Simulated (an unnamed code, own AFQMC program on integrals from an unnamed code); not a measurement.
# C2H9FGeOSi (singlet): AFQMC on the coupled-cluster ladder, def2-SVP

How near does AFQMC come to the top of the ladder for C2H9FGeOSi (singlet)?

Program: unnamed code, Gaussian basis, and an in-house AFQMC program on its integrals; all values are calculated. Level of theory: def2-SVP, frozen cores. These are calculated values, not measurements.

Plan: CCSD(T) on RHF; PBE (unrestricted); CCSD(T) on RHF; r2SCAN (unrestricted); PBE0 (unrestricted); MP2 on RHF; PBE (unrestricted); B3LYP (unrestricted); r2SCAN (unrestricted); PBE0 (unrestricted); B3LYP (unrestricted); wB97M-V (unrestricted); wB97M-V (unrestricted); B2PLYP (unrestricted); B2PLYP (unrestricted); Phaseless AFQMC, CISD trial on RHF; UHF.

1 further run of the same task is left out (it didn't finish). Runs told in other sessions of the task aren't counted.

## Step 1: The system

The geometry is a PBE0/def2-SVP stationary point (not a proven minimum). No spin-orbit coupling is included. The filled d shell of Ge may be among the frozen orbitals whatever the setting's name suggests.

15 atoms, charge 0, spin multiplicity 1.

Atoms are counted from 1 here; the program's logs count them from 0.

Bond lengths: C1–O2 1.402 Å, C1–H7 1.105 Å, C1–H8 1.103 Å, C1–H9 1.100 Å, O2–Si3 1.650 Å, Si3–F4 1.628 Å, Si3–C5 1.847 Å, Si3–H10 1.490 Å, C5–Ge6 1.968 Å, C5–H11 1.102 Å, C5–H12 1.102 Å, Ge6–H13 1.539 Å, Ge6–H14 1.543 Å, Ge6–H15 1.537 Å. Angles: O2–C1–H7 112.0°, O2–C1–H8 111.4°, O2–C1–H9 108.8°, H7–C1–H8 108.2°, H7–C1–H9 108.0°, H8–C1–H9 108.2°, C1–O2–Si3 126.8°, O2–Si3–F4 109.0°, O2–Si3–C5 107.2°, O2–Si3–H10 110.1°, F4–Si3–C5 109.3°, F4–Si3–H10 105.5°, C5–Si3–H10 115.6°, Si3–C5–Ge6 113.8°, Si3–C5–H11 109.9°, Si3–C5–H12 109.1°, Ge6–C5–H11 107.9°, Ge6–C5–H12 108.8° and more.

## Step 2: CCSD(T) on RHF

Input file in.yaml:

```yaml
crystal:
  periodic: [false, false, false]
  atoms:
    - {symbol: C, position_ang: [-1.943659, 1.649958, -0.230839]}
    - {symbol: O, position_ang: [-0.828416, 0.800169, -0.260231]}
    - {symbol: Si, position_ang: [-0.809549, -0.817574, 0.065974]}
    - {symbol: F, position_ang: [-1.199321, -1.048896, 1.629986]}
    - {symbol: C, position_ang: [0.914318, -1.412866, -0.227586]}
    - {symbol: Ge, position_ang: [2.299847, -0.100348, 0.252066]}
    - {symbol: H, position_ang: [-2.806180, 1.221082, -0.773152]}
    - {symbol: H, position_ang: [-2.259821, 1.864740, 0.804273]}
    - {symbol: H, position_ang: [-1.676624, 2.601660, -0.714012]}
    - {symbol: H, position_ang: [-1.872549, -1.510265, -0.715002]}
    - {symbol: H, position_ang: [1.045477, -1.670832, -1.291285]}
    - {symbol: H, position_ang: [1.080959, -2.333781, 0.354619]}
    - {symbol: H, position_ang: [2.013347, 0.499453, 1.639561]}
    - {symbol: H, position_ang: [3.667115, -0.813470, 0.293107]}
    - {symbol: H, position_ang: [2.353156, 1.020270, -0.797879]}
basis:
  gaussian: {orbitals: def2-SVP}
magnetization: {spin_polarized: false}
correlation: {method: ccsd_t, electrons: outside_noble_gas, hamiltonian_folder: ham}
```

Run with:

```console
dft run in.yaml --threads 1 --pin off --events-out ev --progress --plain --max-ram 24576MiB --backend cuda --devices 0, --max-vram 18GiB
```

The program printed:

```text
Functional definition: HF
  name "HF"
  cite "Fock, Z. Phys. 61, 126 (1930) doi:10.1007/BF01340294"
  parent pbe
  exchange = exact_x
  correlation = 0
1493 factors; integrals over basis functions are off by at most 1.4e-3 eV
mean field evaluation 1: about -71266.5164 eV, gradient 3.9e1 eV
mean field evaluation 2: about -71266.5599 eV, gradient 3.9e1 eV
mean field evaluation 4: about -71270.1471 eV, gradient 3.8e0 eV
mean field evaluation 8: about -71270.1943 eV, gradient 2.3e-1 eV
mean field evaluation 16: about -71270.1364 eV, gradient 8.2e-1 eV
mean field -71270.19443265 eV, -2619.1313367272 hartree, gradient 9.5e-6 eV, S^2 0.000000; 0 other end points of the search recorded, 0 dependent functions left out
23 core orbitals not correlated: weight in the atoms' cores, before any rotation towards them, 0.999 or more for the frozen orbitals, at most 0.000 for the correlated occupied ones
reference -71270.19443265 eV, -2619.1313367272 hartree; 19, 19 occupied and 109, 109 virtual orbitals, 1493 factors
second order -23.10529472 eV of doubles, -0.00000000 eV of singles
cycle   1  -24.12363165 eV  change    -1.0e0 eV  update   1.1e-1
cycle   2  -24.75770256 eV  change   -6.3e-1 eV  update   3.2e-2
cycle   3  -24.90540579 eV  change   -1.5e-1 eV  update   1.6e-2
cycle   4  -24.90107147 eV  change    4.3e-3 eV  update   3.3e-3
cycle   5  -24.90027135 eV  change    8.0e-4 eV  update   1.3e-3
cycle   6  -24.90040889 eV  change   -1.4e-4 eV  update   3.6e-4
cycle   7  -24.90024536 eV  change    1.6e-4 eV  update   1.3e-4
cycle   8  -24.90020698 eV  change    3.8e-5 eV  update   4.1e-5
perturbative correction -0.59047697 eV, -0.0216996282 hartree
Total energy: -71295.68511660 eV, -2620.0681020839 hartree
```

It took 7 s on 1 × NVIDIA H100 80GB HBM3 with 1 thread of AMD EPYC 7R13 (Zen 3), shared host; peak host memory 0.78 GiB.

From the report: correlation -25.4907 eV; T1 0.011; largest double amplitude 0.02.

This run also writes the integrals to the folder ham.

## Step 3: PBE (unrestricted)

in.yaml: that of step 2 with these lines changed.

```diff
@@ -20,3 +20,4 @@
   gaussian: {orbitals: def2-SVP}
-magnetization: {spin_polarized: false}
-correlation: {method: ccsd_t, electrons: outside_noble_gas, hamiltonian_folder: ham}
+magnetization: {spin_polarized: true, initial_magnetization: 0}
+hamiltonian: {xc: {name: PBE}}
+output: {orbitals: {seedname: orbitals}}
```

Run with:

```console
dft run in.yaml --threads 1 --pin off --events-out ev --progress --plain --max-ram 8192MiB --backend cpu
```

The program printed:

```text
Functional definition: PBE
  name "PBE"
  cite "Perdew, Burke & Ernzerhof, Phys. Rev. Lett. 77, 3865 (1996) doi:10.1103/PhysRevLett.77.3865"
  parent pbe
  parameter kappa = 0.804
  parameter beta = 0.06672455060314922
  exchange = pbe_x(kappa = kappa, mu = beta*pi^2/3)
  correlation = pbe_c(beta = beta)
1676 factors; their error is unknown
mean field evaluation 1: about -71334.6721 eV, gradient 5.5e1 eV
mean field evaluation 2: about -71308.6806 eV, gradient 9.3e1 eV
mean field evaluation 4: about -71347.3822 eV, gradient 7.1e0 eV
mean field evaluation 8: about -71347.4787 eV, gradient 1.6e-1 eV
mean field evaluation 16: about -71347.4788 eV, gradient 2.0e-5 eV
mean field -71347.47880950 eV, -2621.9714851909 hartree, gradient 2.0e-5 eV, S^2 0.000000; 0 other end points of the search recorded, 0 dependent functions left out
reference -71347.47885358 eV, -2621.9714868110 hartree; 42, 42 occupied and 109, 109 virtual orbitals, 1676 factors
Total energy: -71347.47885358 eV, -2621.9714868110 hartree
```

Wall time 7 s (1 thread of AMD EPYC 7R13 (Zen 3), shared host); peak memory 0.73 GiB.

From the report: ⟨S²⟩ of the determinant 0.000 (pure singlet: 0.00).

## Step 4: CCSD(T) on RHF

in.yaml: that of step 3 with these lines changed.

```diff
@@ -19,5 +19,4 @@
 basis:
-  gaussian: {orbitals: def2-SVP}
-magnetization: {spin_polarized: true, initial_magnetization: 0}
-hamiltonian: {xc: {name: PBE}}
-output: {orbitals: {seedname: orbitals}}
+  gaussian: {orbitals: def2-TZVPP}
+magnetization: {spin_polarized: false}
+correlation: {method: ccsd_t, electrons: outside_noble_gas}
```

Run with:

```console
dft run in.yaml --threads 1 --pin off --events-out ev --progress --plain --max-ram 24576MiB --backend cuda --devices 0, --max-vram 18GiB
```

The program printed:

```text
Functional definition: HF
  name "HF"
  cite "Fock, Z. Phys. 61, 126 (1930) doi:10.1007/BF01340294"
  parent pbe
  exchange = exact_x
  correlation = 0
2029 factors; integrals over basis functions are off by at most 1.1e-3 eV
mean field evaluation 1: about -71284.0036 eV, gradient 4.5e1 eV
mean field evaluation 2: about -71284.2969 eV, gradient 4.6e1 eV
mean field evaluation 4: about -71288.7789 eV, gradient 4.5e0 eV
mean field evaluation 8: about -71288.8531 eV, gradient 3.0e-1 eV
mean field evaluation 16: about -71284.0034 eV, gradient 4.5e1 eV
mean field -71288.85342367 eV, -2619.8170419995 hartree, gradient 2.4e-6 eV, S^2 0.000000; 0 other end points of the search recorded, 0 dependent functions left out
23 core orbitals not correlated: weight in the atoms' cores, before any rotation towards them, 0.999 or more for the frozen orbitals, at most 0.000 for the correlated occupied ones
reference -71288.85342367 eV, -2619.8170419995 hartree; 19, 19 occupied and 298, 298 virtual orbitals, 2029 factors
second order -29.38196000 eV of doubles, -0.00000000 eV of singles
cycle   1  -30.02970430 eV  change   -6.5e-1 eV  update   1.2e-1
cycle   2  -30.75107579 eV  change   -7.2e-1 eV  update   3.4e-2
cycle   3  -30.91139619 eV  change   -1.6e-1 eV  update   1.7e-2
cycle   4  -30.89688362 eV  change    1.5e-2 eV  update   3.5e-3
cycle   5  -30.89572658 eV  change    1.2e-3 eV  update   1.5e-3
cycle   6  -30.89638945 eV  change   -6.6e-4 eV  update   4.3e-4
cycle   7  -30.89613046 eV  change    2.6e-4 eV  update   1.7e-4
cycle   8  -30.89606026 eV  change    7.0e-5 eV  update   5.2e-5
cycle   9  -30.89608714 eV  change   -2.7e-5 eV  update   1.9e-5
perturbative correction -1.07289838 eV, -0.0394282882 hartree
Total energy: -71320.82240919 eV, -2620.9918805479 hartree
```

Wall time 10 s (1 × NVIDIA H100 80GB HBM3 with 1 thread of AMD EPYC 7R13 (Zen 3), shared host); peak host memory 0.85 GiB.

From the report: correlation -31.9690 eV; T1 0.011; largest double amplitude 0.02.

## Step 5: r2SCAN (unrestricted)

in.yaml: that of step 4 with these lines changed.

```diff
@@ -19,4 +19,4 @@
 basis:
-  gaussian: {orbitals: def2-TZVPP}
-magnetization: {spin_polarized: false}
-correlation: {method: ccsd_t, electrons: outside_noble_gas}
+  gaussian: {orbitals: def2-SVP}
+magnetization: {spin_polarized: true, initial_magnetization: 0}
+hamiltonian: {xc: {name: r2SCAN}}
```

Run with:

```console
dft run in.yaml --threads 1 --pin off --events-out ev --progress --plain --max-ram 8192MiB --backend cpu
```

The program printed:

```text
Functional definition: r2SCAN
  name "r2SCAN"
  cite "Furness, Kaplan, Ning, Perdew & Sun, J. Phys. Chem. Lett. 11, 8208 (2020) doi:10.1021/acs.jpclett.0c02405"
  cite "Furness, Kaplan, Ning, Perdew & Sun, J. Phys. Chem. Lett. 11, 9248 (2020) doi:10.1021/acs.jpclett.0c03077"
  parent r2scan
  parameter k0 = 0.174
  parameter k1 = 0.065
  parameter a1 = 4.9479
  exchange = r2scan_x(k0 = k0, k1 = k1, a1 = a1)
  correlation = r2scan_c
1676 factors; their error is unknown
mean field evaluation 1: about -71353.9429 eV, gradient 5.0e1 eV
mean field evaluation 2: about -71340.5329 eV, gradient 7.4e1 eV
mean field evaluation 4: about -71363.9835 eV, gradient 4.4e0 eV
mean field evaluation 8: about -71363.9678 eV, gradient 1.3e-1 eV
mean field evaluation 16: about -71363.9679 eV, gradient 1.8e-5 eV
mean field -71363.96785915 eV, -2622.5774465890 hartree, gradient 1.9e-5 eV, S^2 0.000000; 0 other end points of the search recorded, 0 dependent functions left out
reference -71363.96787333 eV, -2622.5774471102 hartree; 42, 42 occupied and 109, 109 virtual orbitals, 1676 factors
Total energy: -71363.96787333 eV, -2622.5774471102 hartree
```

Wall time 15 s (1 thread of AMD EPYC 7R13 (Zen 3), shared host); peak memory 0.73 GiB.

From the report: ⟨S²⟩ of the determinant 0.000 (pure singlet: 0.00).

## Step 6: PBE0 (unrestricted)

in.yaml: that of step 5 with these lines changed.

```diff
@@ -21,2 +21,3 @@
 magnetization: {spin_polarized: true, initial_magnetization: 0}
-hamiltonian: {xc: {name: r2SCAN}}
+hamiltonian: {xc: {name: PBE0}}
+output: {orbitals: {seedname: orbitals}}
```

The command is unchanged.

The program printed:

```text
Functional definition: PBE0
  name "PBE0"
  cite "Adamo & Barone, J. Chem. Phys. 110, 6158 (1999) doi:10.1063/1.478522"
  cite "Perdew, Burke & Ernzerhof, Phys. Rev. Lett. 77, 3865 (1996) doi:10.1103/PhysRevLett.77.3865"
  parent pbe
  parameter a = 0.25
  parameter kappa = 0.804
  parameter beta = 0.06672455060314922
  exchange = (1 - a)*pbe_x(kappa = kappa, mu = beta*pi^2/3) + a*exact_x
  correlation = pbe_c(beta = beta)
1493 factors; integrals over basis functions are off by at most 1.4e-3 eV
mean field evaluation 1: about -71342.7667 eV, gradient 4.4e1 eV
mean field evaluation 2: about -71337.8030 eV, gradient 5.5e1 eV
mean field evaluation 4: about -71350.3149 eV, gradient 2.5e0 eV
mean field evaluation 8: about -71350.4487 eV, gradient 1.6e-1 eV
mean field evaluation 16: about -71350.4488 eV, gradient 3.6e-5 eV
mean field -71350.44875372 eV, -2622.0806286281 hartree, gradient 3.6e-5 eV, S^2 0.000000; 0 other end points of the search recorded, 0 dependent functions left out
reference -71350.44878769 eV, -2622.0806298764 hartree; 42, 42 occupied and 109, 109 virtual orbitals, 1493 factors
Total energy: -71350.44878769 eV, -2622.0806298764 hartree
```

Wall time 12 s (1 thread of AMD EPYC 7R13 (Zen 3), shared host); peak memory 0.73 GiB.

From the report: ⟨S²⟩ of the determinant 0.000 (pure singlet: 0.00).

## Step 7: MP2 on RHF

in.yaml: that of step 6 with these lines changed.

```diff
@@ -19,5 +19,4 @@
 basis:
-  gaussian: {orbitals: def2-SVP}
-magnetization: {spin_polarized: true, initial_magnetization: 0}
-hamiltonian: {xc: {name: PBE0}}
-output: {orbitals: {seedname: orbitals}}
+  gaussian: {orbitals: "def2-QZVPP.json"}
+magnetization: {spin_polarized: false}
+correlation: {method: mp2, electrons: outside_noble_gas}
```

Run with:

```console
dft run in.yaml --threads 1 --pin off --events-out ev --progress --plain --max-ram 24576MiB --backend cuda --devices 0, --max-vram 18GiB
```

The program printed:

```text
Functional definition: HF
  name "HF"
  cite "Fock, Z. Phys. 61, 126 (1930) doi:10.1007/BF01340294"
  parent pbe
  exchange = exact_x
  correlation = 0
3982 factors; integrals over basis functions are off by at most 9.8e-4 eV
mean field evaluation 1: about -71285.5527 eV, gradient 4.7e1 eV
mean field evaluation 2: about -71285.6942 eV, gradient 4.7e1 eV
mean field evaluation 4: about -71290.5172 eV, gradient 4.6e0 eV
mean field evaluation 8: about -71290.5881 eV, gradient 2.9e-1 eV
mean field -71290.58837847 eV, -2619.8808004122 hartree, gradient 2.9e-6 eV, S^2 0.000000; 0 other end points of the search recorded, 0 dependent functions left out
23 core orbitals not correlated: weight in the atoms' cores, before any rotation towards them, 0.999 or more for the frozen orbitals, at most 0.000 for the correlated occupied ones
reference -71290.58837847 eV, -2619.8808004122 hartree; 19, 19 occupied and 615, 615 virtual orbitals, 3982 factors
second order -31.65643686 eV of doubles, -0.00000000 eV of singles
Total energy: -71322.24481533 eV, -2621.0441530094 hartree
```

It took 14 s on 1 × NVIDIA H100 80GB HBM3 with 1 thread of AMD EPYC 7R13 (Zen 3), shared host; peak host memory 1.3 GiB.

## Step 8: PBE (unrestricted)

in.yaml: that of step 7 with these lines changed.

```diff
@@ -19,4 +19,5 @@
 basis:
-  gaussian: {orbitals: "def2-QZVPP.json"}
-magnetization: {spin_polarized: false}
-correlation: {method: mp2, electrons: outside_noble_gas}
+  gaussian: {orbitals: def2-TZVP}
+magnetization: {spin_polarized: true, initial_magnetization: 0}
+hamiltonian: {xc: {name: PBE}}
+output: {orbitals: {seedname: orbitals}}
```

Same command.

The program printed:

```text
Functional definition: PBE
  name "PBE"
  cite "Perdew, Burke & Ernzerhof, Phys. Rev. Lett. 77, 3865 (1996) doi:10.1103/PhysRevLett.77.3865"
  parent pbe
  parameter kappa = 0.804
  parameter beta = 0.06672455060314922
  exchange = pbe_x(kappa = kappa, mu = beta*pi^2/3)
  correlation = pbe_c(beta = beta)
1673 factors; their error is unknown
mean field evaluation 1: about -71349.6902 eV, gradient 6.5e1 eV
mean field evaluation 2: about -71310.7599 eV, gradient 1.1e2 eV
mean field evaluation 4: about -71365.6334 eV, gradient 1.0e1 eV
mean field evaluation 8: about -71366.0268 eV, gradient 2.2e-1 eV
mean field evaluation 16: about -71365.9893 eV, gradient 3.0e-3 eV
mean field -71365.98934992 eV, -2622.6517350046 hartree, gradient 7.8e-6 eV, S^2 0.000000; 0 other end points of the search recorded, 0 dependent functions left out
reference -71365.98940202 eV, -2622.6517369192 hartree; 42, 42 occupied and 221, 221 virtual orbitals, 1673 factors
Total energy: -71365.98940202 eV, -2622.6517369192 hartree
```

Wall time 9 s (1 × NVIDIA H100 80GB HBM3 with 1 thread of AMD EPYC 7R13 (Zen 3), shared host); peak host memory 0.87 GiB.

From the report: ⟨S²⟩ of the determinant 0.000 (pure singlet: 0.00).

## Step 9: B3LYP (unrestricted)

in.yaml: that of step 8 with these lines changed.

```diff
@@ -19,5 +19,4 @@
 basis:
-  gaussian: {orbitals: def2-TZVP}
+  gaussian: {orbitals: def2-SVP}
 magnetization: {spin_polarized: true, initial_magnetization: 0}
-hamiltonian: {xc: {name: PBE}}
-output: {orbitals: {seedname: orbitals}}
+hamiltonian: {xc: {name: B3LYP}}
```

Run with:

```console
dft run in.yaml --threads 1 --pin off --events-out ev --progress --plain --max-ram 8192MiB --backend cpu
```

The program printed:

```text
Functional definition: B3LYP
  name "B3LYP"
  cite "Stephens, Devlin, Chabalowski & Frisch, J. Phys. Chem. 98, 11623 (1994) doi:10.1021/j100096a001"
  cite "Becke, Phys. Rev. A 38, 3098 (1988) doi:10.1103/PhysRevA.38.3098"
  cite "Lee, Yang & Parr, Phys. Rev. B 37, 785 (1988) doi:10.1103/PhysRevB.37.785"
  cite "Vosko, Wilk & Nusair, Can. J. Phys. 58, 1200 (1980) doi:10.1139/p80-159"
  parameter a0 = 0.2
  parameter ax = 0.72
  parameter ac = 0.81
  exchange = (1 - a0 - ax)*slater_x + ax*b88_x + a0*exact_x
  correlation = (1 - ac)*vwn_rpa_c + ac*lyp_c
1493 factors; integrals over basis functions are off by at most 1.4e-3 eV
mean field evaluation 1: about -71360.4622 eV, gradient 4.9e1 eV
mean field evaluation 2: about -71351.1961 eV, gradient 6.8e1 eV
mean field evaluation 4: about -71370.0944 eV, gradient 3.5e0 eV
mean field evaluation 8: about -71370.2285 eV, gradient 2.5e-1 eV
mean field evaluation 16: about -71370.2287 eV, gradient 4.8e-5 eV
mean field -71370.22871696 eV, -2622.8075288699 hartree, gradient 4.8e-5 eV, S^2 0.000000; 0 other end points of the search recorded, 0 dependent functions left out
reference -71370.22902495 eV, -2622.8075401882 hartree; 42, 42 occupied and 109, 109 virtual orbitals, 1493 factors
Total energy: -71370.22902495 eV, -2622.8075401882 hartree
```

Wall time 12 s (1 thread of AMD EPYC 7R13 (Zen 3), shared host); peak memory 0.73 GiB.

From the report: ⟨S²⟩ of the determinant 0.000 (pure singlet: 0.00).

## Step 10: r2SCAN (unrestricted)

in.yaml: that of step 9 with these lines changed.

```diff
@@ -19,4 +19,4 @@
 basis:
-  gaussian: {orbitals: def2-SVP}
+  gaussian: {orbitals: def2-TZVP}
 magnetization: {spin_polarized: true, initial_magnetization: 0}
-hamiltonian: {xc: {name: B3LYP}}
+hamiltonian: {xc: {name: r2SCAN}}
```

Run with:

```console
dft run in.yaml --threads 1 --pin off --events-out ev --progress --plain --max-ram 24576MiB --backend cuda --devices 0, --max-vram 18GiB
```

The program printed:

```text
Functional definition: r2SCAN
  name "r2SCAN"
  cite "Furness, Kaplan, Ning, Perdew & Sun, J. Phys. Chem. Lett. 11, 8208 (2020) doi:10.1021/acs.jpclett.0c02405"
  cite "Furness, Kaplan, Ning, Perdew & Sun, J. Phys. Chem. Lett. 11, 9248 (2020) doi:10.1021/acs.jpclett.0c03077"
  parent r2scan
  parameter k0 = 0.174
  parameter k1 = 0.065
  parameter a1 = 4.9479
  exchange = r2scan_x(k0 = k0, k1 = k1, a1 = a1)
  correlation = r2scan_c
1673 factors; their error is unknown
mean field evaluation 1: about -71369.4071 eV, gradient 5.9e1 eV
mean field evaluation 2: about -71349.2198 eV, gradient 8.9e1 eV
mean field evaluation 4: about -71382.2837 eV, gradient 6.6e0 eV
mean field evaluation 8: about -71382.4495 eV, gradient 1.6e-1 eV
mean field evaluation 16: about -71382.4115 eV, gradient 6.7e-4 eV
mean field -71382.41145920 eV, -2623.2552363892 hartree, gradient 4.8e-5 eV, S^2 0.000000; 0 other end points of the search recorded, 0 dependent functions left out
reference -71382.41147637 eV, -2623.2552370201 hartree; 42, 42 occupied and 221, 221 virtual orbitals, 1673 factors
Total energy: -71382.41147637 eV, -2623.2552370201 hartree
```

Run time: 8 s. Hardware: 1 × NVIDIA H100 80GB HBM3 with 1 thread of AMD EPYC 7R13 (Zen 3), shared host; peak host memory 0.95 GiB.

From the report: ⟨S²⟩ of the determinant 0.000 (pure singlet: 0.00).

## Step 11: PBE0 (unrestricted)

in.yaml: that of step 10 with these lines changed.

```diff
@@ -21,2 +21,3 @@
 magnetization: {spin_polarized: true, initial_magnetization: 0}
-hamiltonian: {xc: {name: r2SCAN}}
+hamiltonian: {xc: {name: PBE0}}
+output: {orbitals: {seedname: orbitals}}
```

Same command.

The program printed:

```text
Functional definition: PBE0
  name "PBE0"
  cite "Adamo & Barone, J. Chem. Phys. 110, 6158 (1999) doi:10.1063/1.478522"
  cite "Perdew, Burke & Ernzerhof, Phys. Rev. Lett. 77, 3865 (1996) doi:10.1103/PhysRevLett.77.3865"
  parent pbe
  parameter a = 0.25
  parameter kappa = 0.804
  parameter beta = 0.06672455060314922
  exchange = (1 - a)*pbe_x(kappa = kappa, mu = beta*pi^2/3) + a*exact_x
  correlation = pbe_c(beta = beta)
1732 factors; their error is unknown
mean field evaluation 1: about -71358.7183 eV, gradient 5.2e1 eV
mean field evaluation 2: about -71350.7288 eV, gradient 6.8e1 eV
mean field evaluation 4: about -71368.4440 eV, gradient 3.7e0 eV
mean field evaluation 8: about -71368.4936 eV, gradient 4.6e-2 eV
mean field evaluation 16: about -71368.8026 eV, gradient 1.2e-4 eV
mean field -71368.80260587 eV, -2622.7551202538 hartree, gradient 1.5e-5 eV, S^2 0.000000; 0 other end points of the search recorded, 0 dependent functions left out
reference -71368.80264426 eV, -2622.7551216648 hartree; 42, 42 occupied and 221, 221 virtual orbitals, 1732 factors
Total energy: -71368.80264426 eV, -2622.7551216648 hartree
```

It took 7.5 s on 1 × NVIDIA H100 80GB HBM3 with 1 thread of AMD EPYC 7R13 (Zen 3), shared host; peak host memory 0.89 GiB.

From the report: ⟨S²⟩ of the determinant 0.000 (pure singlet: 0.00).

[end of part 1 of 2]
